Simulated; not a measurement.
# SnPt: stress in a strained cell

Aim: deform SnPt (zz strain of +1 %) and compute stress, forces and field gradients with LAPW, PAW and all-electron datasets made for the crystal.

Program: an electronic-structure code. Level of theory: DFT PBEsol, scalar-relativistic. These are calculated values, not measurements.

## Step 1: The starting structure

Symmetry: P6_3/mmc, No. 194, hexagonal system. The conventional cell has a = 4.101 Å, b = 4.101 Å, c = 5.441 Å, α = 90.00°, β = 90.00°, γ = 120.00°. Around Sn (site symmetry -6m2) lie 6 Pt at 2.73 Å. Around Pt (site symmetry -3m) lie 2 Pt at 2.72 Å and 6 Sn at 2.73 Å.

Structure file:

```xyz
4
Lattice="4.1014 0.0000 0.0000 -2.0507 3.5519 0.0000 0.0000 0.0000 5.4405" Properties=species:S:1:pos:R:3 pbc="T T T"
Sn    0.0000    2.3679    1.3601
Sn    2.0507    1.1840    4.0804
Pt    0.0000    0.0000    0.0000
Pt    0.0000    0.0000    2.7203
```

Atoms are numbered in the order of the input: Sn1, Sn2, Pt3, Pt4.

## Step 2: After the deformation

Space group P6_3/mmc before, P6_3/mmc after.

## Step 3: Full-potential LAPW

Input file input.yaml:

```yaml
crystal:
  lattice:
    - [4.1014014761, 0.0, 0.0]
    - [-2.0507007381, 3.5519178694, 0.0]
    - [0.0, 0.0, 5.494905]
  atoms:
    - { symbol: Sn, position: [0.3333333333, 0.6666666667, 0.25] }
    - { symbol: Sn, position: [0.6666666667, 0.3333333333, 0.75] }
    - { symbol: Pt, position: [0.0, 0.0, 0.0] }
    - { symbol: Pt, position: [0.0, 0.0, 0.5] }
kpoints:
  mp_grid: { grid: [9, 9, 6] }
  band_path:
    path:
      - [0.0, 0.0, 0.0]
      - [0.5, 0.0, 0.0]
      - [0.3333333333, 0.3333333333, 0.0]
      - [0.0, 0.0, 0.0]
      - [0.0, 0.0, 0.5]
      - [0.5, 0.0, 0.5]
      - [0.3333333333, 0.3333333333, 0.5]
      - [0.0, 0.0, 0.5]
      - [0.5, 0.0, 0.5]
    npoints: 5
scf:
  occupations: { method: fermi_dirac, width: 0.08 }
hamiltonian:
  xc: pbesol
  pseudopotentials: { kind: all_electron, lapw: { basis_error: 0.0005 } }
output:
  forces: true
  stress: true
  eigenvalues: true
```

On the command line:

```sh
> dft run input.yaml --threads 1 --pin off --max-ram 4096MiB --backend cpu --events-out ev --progress --plain --runs-dir out
```

What it wrote, shortened:

```text
LAPW: plane waves up to 8.826 Å⁻¹, error target 5.0e-4 eV per atom; small_component_spin mean_spin; Sn in spheres of 1.364 Å, 22 of its electrons in bands, Dirac shells []; Pt in spheres of 1.374 Å, 42 of its electrons in bands, Dirac shells []
[...]
Pseudopotentials: kind: all_electron
Pseudopotential: Sn, LAPW, valence charge 22, Koelling and Harmon's equation, gaussian nucleus
Pseudopotential: Pt, LAPW, valence charge 42, Koelling and Harmon's equation, gaussian nucleus
Functional definition: PBEsol
[...]
Crystal: 4 atoms, lattice volume = 80.049 Å³
Basis set: ecut = 296.7632094104962 eV, 939 PW (Γ), exchange–correlation at level 2
Bands: 77, of which v1, the nominal top of the filled ones, is band 64 counted from 1 (63 counted from 0)
Symmetry: 24 space group operations
Space group: P63/mmc (ITA 194), of the structure as read, at distance tolerance 4.3e-5 Å
k-points: 48 of 486
[...]
SCF iter   1: F=—  HF=-1337669.418012 eV  |F-HF|=—  |Δ(HF+E_count)|=         —  Δρ=2.48e-2  dr2=3.06e-1  ethr=2.38e-4  ⟨swp⟩=2.8  Hψ=23704  notcnv=0
[...]
the basis was enlarged: its passes take 1016.9 KiB over the memory plan, 1 of 1 planned eigensolver slots
[...]
SCF iter   7: F=-1337668.708756 eV  HF=-1337668.708756 eV  |F-HF|=5.40e-8  |Δ(HF+E_count)|=   4.42e-6  Δρ=1.40e-5  dr2=8.35e-8  ethr=1.64e-9  ⟨swp⟩=2.0  Hψ=10602  notcnv=0
[...]
NSCF: frozen V_eff on 41 k-points
SCF converged after 7 iterations
Free energy (F): -1337668.708756 eV
[...]
E sigma→0 (E₀):  -1337668.693597 eV
Entropy (-TS):   -0.030319 eV (-7.580 meV/atom)
Fermi energy:    20.144513 eV
[...]
--- Forces (eV/Å), atoms counted from 1 ---
  atom   1  Sn    -0.00000000    -0.00000000     0.00000000
  atom   2  Sn     0.00000000     0.00000000    -0.00000000
  atom   3  Pt    -0.00000000     0.00000000     0.00000000
  atom   4  Pt    -0.00000000    -0.00000000    -0.00000000
[...]
--- Stress (GPa, compression-positive) ---
        0.954636      -0.000000      -0.000000
       -0.000000       0.954636      -0.000000
       -0.000000      -0.000000      -2.070825
  P = ⅓ Tr σ = -0.0539 GPa (-0.539 kbar)
--- Band table (eV; the first three rows and the last of 48) ---
[...]
```

Run time: 1.8 min. Hardware: 1 thread of Arm Neoverse V1, shared host; peak memory 0.84 GiB.

This run gives: pressure -0.05 GPa; no gap.

## Step 4: PAW with frozen cores

Input file input.yaml:

```yaml
crystal:
  lattice:
    - [4.1014014761, 0.0, 0.0]
    - [-2.0507007381, 3.5519178694, 0.0]
    - [0.0, 0.0, 5.494905]
  atoms:
    - { symbol: Sn, position: [0.3333333333, 0.6666666667, 0.25] }
    - { symbol: Sn, position: [0.6666666667, 0.3333333333, 0.75] }
    - { symbol: Pt, position: [0.0, 0.0, 0.0] }
    - { symbol: Pt, position: [0.0, 0.0, 0.5] }
kpoints:
  mp_grid: { grid: [9, 9, 6] }
scf:
  occupations: { method: fermi_dirac, width: 0.08 }
hamiltonian:
  xc: pbesol
  pseudopotentials: { kind: paw }
output:
  forces: true
  stress: true
  eigenvalues: true
  efg: { contact_densities: true }
  write_density: true
  write_potential: true
  elf: true
  volumetric_format: npy
```

On the command line:

```sh
> dft run input.yaml --threads 1 --pin off --max-ram 4096MiB --backend cpu --events-out ev --progress --plain --runs-dir out
```

What it wrote, shortened:

```text
Sn, Pt: output.efg is read without spin–orbit coupling, which moves field gradients at and beside such atoms by some per cent and up to a factor of two; PAW files take it under magnetization.noncollinear and magnetization.spin_orbit
[...]
Pseudopotentials: kind: paw
Pseudopotential: Sn, paw, valence charge 14, recommended cutoff 420 eV (normal)
Pseudopotential: Pt, paw, valence charge 18, recommended cutoff 420 eV (normal)
[... 1 set-up line as earlier in the session ...]
[...]
Crystal: 4 atoms, lattice volume = 80.049 Å³
Basis set: ecut = 420 eV, 1567 PW (Γ), exchange–correlation on 60×60×80 points (8 copies of the dense FFT grid, shifted against one another)
Bands: 39, of which v1, the nominal top of the filled ones, is band 32 counted from 1 (31 counted from 0)
[... 2 set-up lines as earlier in the session ...]
k-points: 48 of 486
[...]
--- Stress (GPa, compression-positive) ---
        0.973494      -0.000000       0.000000
       -0.000000       0.973494      -0.000000
        0.000000      -0.000000      -2.051683
  P = ⅓ Tr σ = -0.0349 GPa (-0.349 kbar)
--- PAW observables at the nuclei: V_zz in 10²¹ V/m², potentials from the cell's mean, atoms counted from 1 ---
  atom   1  Sn V_zz =    +6.157367   η = 0.0000   by run symmetry: allowed
            electrostatic potential = -8180.921427 V   contact ρ = 1234564.365599 e/Å³
  atom   2  Sn V_zz =    +6.157367   η = 0.0000   by run symmetry: allowed
            electrostatic potential = -8180.921427 V   contact ρ = 1234564.365599 e/Å³
  atom   3  Pt V_zz =   -13.968464   η = 0.0000   by run symmetry: allowed
            electrostatic potential = -16120.443479 V   contact ρ = 12069394.871094 e/Å³
  atom   4  Pt V_zz =   -13.968464   η = 0.0000   by run symmetry: allowed
            electrostatic potential = -16120.443479 V   contact ρ = 12069394.871094 e/Å³
--- Band table (eV; the first three rows and the last of 48) ---
[...]
```

Run time: 11 s. Hardware: 1 thread of Arm Neoverse V1, shared host; peak memory 0.48 GiB.

In short: pressure -0.03 GPa; no gap; Vzz Sn1 6.16 (η = 0.00), Pt3 -13.97 (η = 0.00) (10²¹ V/m²).

Density in a lattice plane of the grid's cell (edges 4.10 and 5.49 Å, at 0.000 of the third edge), which holds Pt.

Values in e/Å³, 12 rows by 8 columns:
```
 7.57  3.77  0.56  0.20  0.15  0.20  0.56  3.77
 1.32  0.74  0.30  0.20  0.20  0.20  0.30  0.74
 0.40  0.33  0.23  0.21  0.24  0.21  0.23  0.33
 1.32  0.74  0.30  0.20  0.20  0.20  0.30  0.74
 7.57  3.77  0.56  0.20  0.15  0.20  0.56  3.77
12.02  6.69  0.80  0.19  0.13  0.19  0.80  6.69
 7.57  3.77  0.56  0.20  0.15  0.20  0.56  3.77
 1.32  0.74  0.30  0.20  0.20  0.20  0.30  0.74
 0.40  0.33  0.23  0.21  0.24  0.21  0.23  0.33
 1.32  0.74  0.30  0.20  0.20  0.20  0.30  0.74
 7.57  3.77  0.56  0.20  0.15  0.20  0.56  3.77
12.02  6.69  0.80  0.19  0.13  0.19  0.80  6.69
```
Columns run along the first of these edges and rows up along the second, over one cell in 8 and 12 even steps from the bottom left corner. Atoms in the plane (fractional): Pt at (0.00, 0.00), Pt at (0.00, 0.50).

ELF in the same plane.

Ten even steps from ' ' (0.23) to '@' (0.69):
```
@@@@%%**--::....      ....::--**%%@@
%%%%**==::::::....  ....::::::==**%%
----::....::::....  ....::::....::--
..........::::..      ..::::........
::::::..::::::..      ..::::::::::::
..........::::..      ..::::........
----::....::::....  ....::::....::--
%%%%**==::::::....  ....::::::==**%%
@@@@%%**--::....      ....::--**%%@@
@@@@@@##--::....      ....::--##@@@@
@@@@%%**--::....      ....::--**%%@@
%%%%**==::::::....  ....::::::==**%%
----::....::::....  ....::::....::--
..........::::..      ..::::........
::::::::::::::..      ..::::::..::::
..........::::..      ..::::........
----::....::::....  ....::::....::--
%%%%**==::::::....  ....::::::==**%%
@@@@%%**--::....      ....::--**%%@@
@@@@@@##--::....      ....::--##@@@@
```
Columns run along the first of these edges and rows up along the second, over one cell in 18 and 20 even steps from the bottom left corner. Atoms in the plane (fractional): Pt at (0.00, 0.00), Pt at (0.00, 0.50).

Both are smooth fields of the valence electrons: close to the nuclei they are not physical.

## Step 5: All-electron PAW on datasets made for the crystal

input.yaml: that of step 4 with these lines changed.

```diff
@@ -16,3 +16,3 @@
   xc: pbesol
-  pseudopotentials: { kind: paw }
+  pseudopotentials: { kind: all_electron, datasets: crystal }
 output:
@@ -22,5 +22 @@
   efg: { contact_densities: true }
-  write_density: true
-  write_potential: true
-  elf: true
-  volumetric_format: npy
```

On the command line:

```sh
> dft run input.yaml --threads 1 --pin off --max-ram 4096MiB --backend cpu --events-out ev --progress --plain --runs-dir out
```

What it wrote, shortened:

```text
[...]
band count auto-derived: 31 (N_el = 48.0; filled up to band 24; 29 by the electrons, moments and atoms)
Sn, Pt: output.efg is read without spin–orbit coupling, which moves field gradients at and beside such atoms by some per cent and up to a factor of two; PAW files take it under magnetization.noncollinear and magnetization.spin_orbit
[...]
[... 1 set-up line as earlier in the session ...]
Pseudopotential: Sn, paw, valence charge 22, recommended cutoff 280 eV (normal), Koelling and Harmon's equation, gaussian nucleus
Pseudopotential: Pt, paw, valence charge 18, recommended cutoff 280 eV (normal), Koelling and Harmon's equation, gaussian nucleus
[... 1 set-up line as earlier in the session ...]
[...]
Crystal: 4 atoms, lattice volume = 80.049 Å³
Basis set: ecut = 280 eV, 891 PW (Γ), exchange–correlation on 48×48×60 points (8 copies of the dense FFT grid, shifted against one another)
[...]
       -0.000000       0.954055      -0.000000
        0.000000      -0.000000      -2.070038
  P = ⅓ Tr σ = -0.0540 GPa (-0.540 kbar)
  It holds what live shells' own plane waves past their cutoff add
--- PAW observables at the nuclei: V_zz in 10²¹ V/m², potentials from the cell's mean, atoms counted from 1 ---
  atom   1  Sn V_zz =    +6.267644   η = 0.0000   by run symmetry: allowed
            electrostatic potential = -8178.933376 V   contact ρ = 1234464.117958 e/Å³
  atom   2  Sn V_zz =    +6.267644   η = 0.0000   by run symmetry: allowed
            electrostatic potential = -8178.933376 V   contact ρ = 1234464.117958 e/Å³
  atom   3  Pt V_zz =   -14.278174   η = 0.0000   by run symmetry: allowed
            electrostatic potential = -16117.526119 V   contact ρ = 12062261.312404 e/Å³
  atom   4  Pt V_zz =   -14.278174   η = 0.0000   by run symmetry: allowed
            electrostatic potential = -16117.526119 V   contact ρ = 12062261.312404 e/Å³
--- Band table (eV; the first three rows and the last of 48) ---
[... band rows left out ...]
[...]
```

Wall time 29 s (1 thread of Arm Neoverse V1, shared host); peak memory 0.93 GiB.

Result: pressure -0.05 GPa; no gap; Vzz Sn1 6.27 (η = 0.00), Pt3 -14.28 (η = 0.00) (10²¹ V/m²).

## Step 6: Side by side

Stress (GPa, compression positive):

```
          method    xx    yy     zz    yz    xz    xy
            LAPW  0.95  0.95  -2.07  0.00  0.00  0.00
             PAW  0.97  0.97  -2.05  0.00  0.00  0.00
crystal datasets  0.95  0.95  -2.07  0.00  0.00  0.00
```

| method | pressure (GPa) | Vzz Sn1 (10²¹ V/m²) | Vzz Pt3 (10²¹ V/m²) | SCF cycles, by the record's count |
| --- | --- | --- | --- | --- |
| LAPW | -0.05 | – | – | 7 |
| PAW | -0.03 | 6.16 | -13.97 | 6 |
| crystal datasets | -0.05 | 6.27 | -14.28 | 10 |

## Step 7: What came out

| quantity | value |
| --- | --- |
| pressure | LAPW -0.05, PAW -0.03, crystal datasets -0.05 GPa |
| largest shear or deviatoric stress (LAPW) | 2.02 GPa |

The largest part of the stress beyond the pressure is 2.02 GPa in size, in the zz component; the atoms are carried along and not relaxed. No run of the undeformed cell stands beside it, so pressure and stress hold what the given cell had before the change, as far as its symmetry allows. PAW: stress within 0.02 GPa of LAPW. Crystal datasets: stress within 0.01 GPa of LAPW. Spin-orbit coupling is left out, though the cell holds Pt; in elements this heavy it can shift bands and gaps by tenths of an eV.
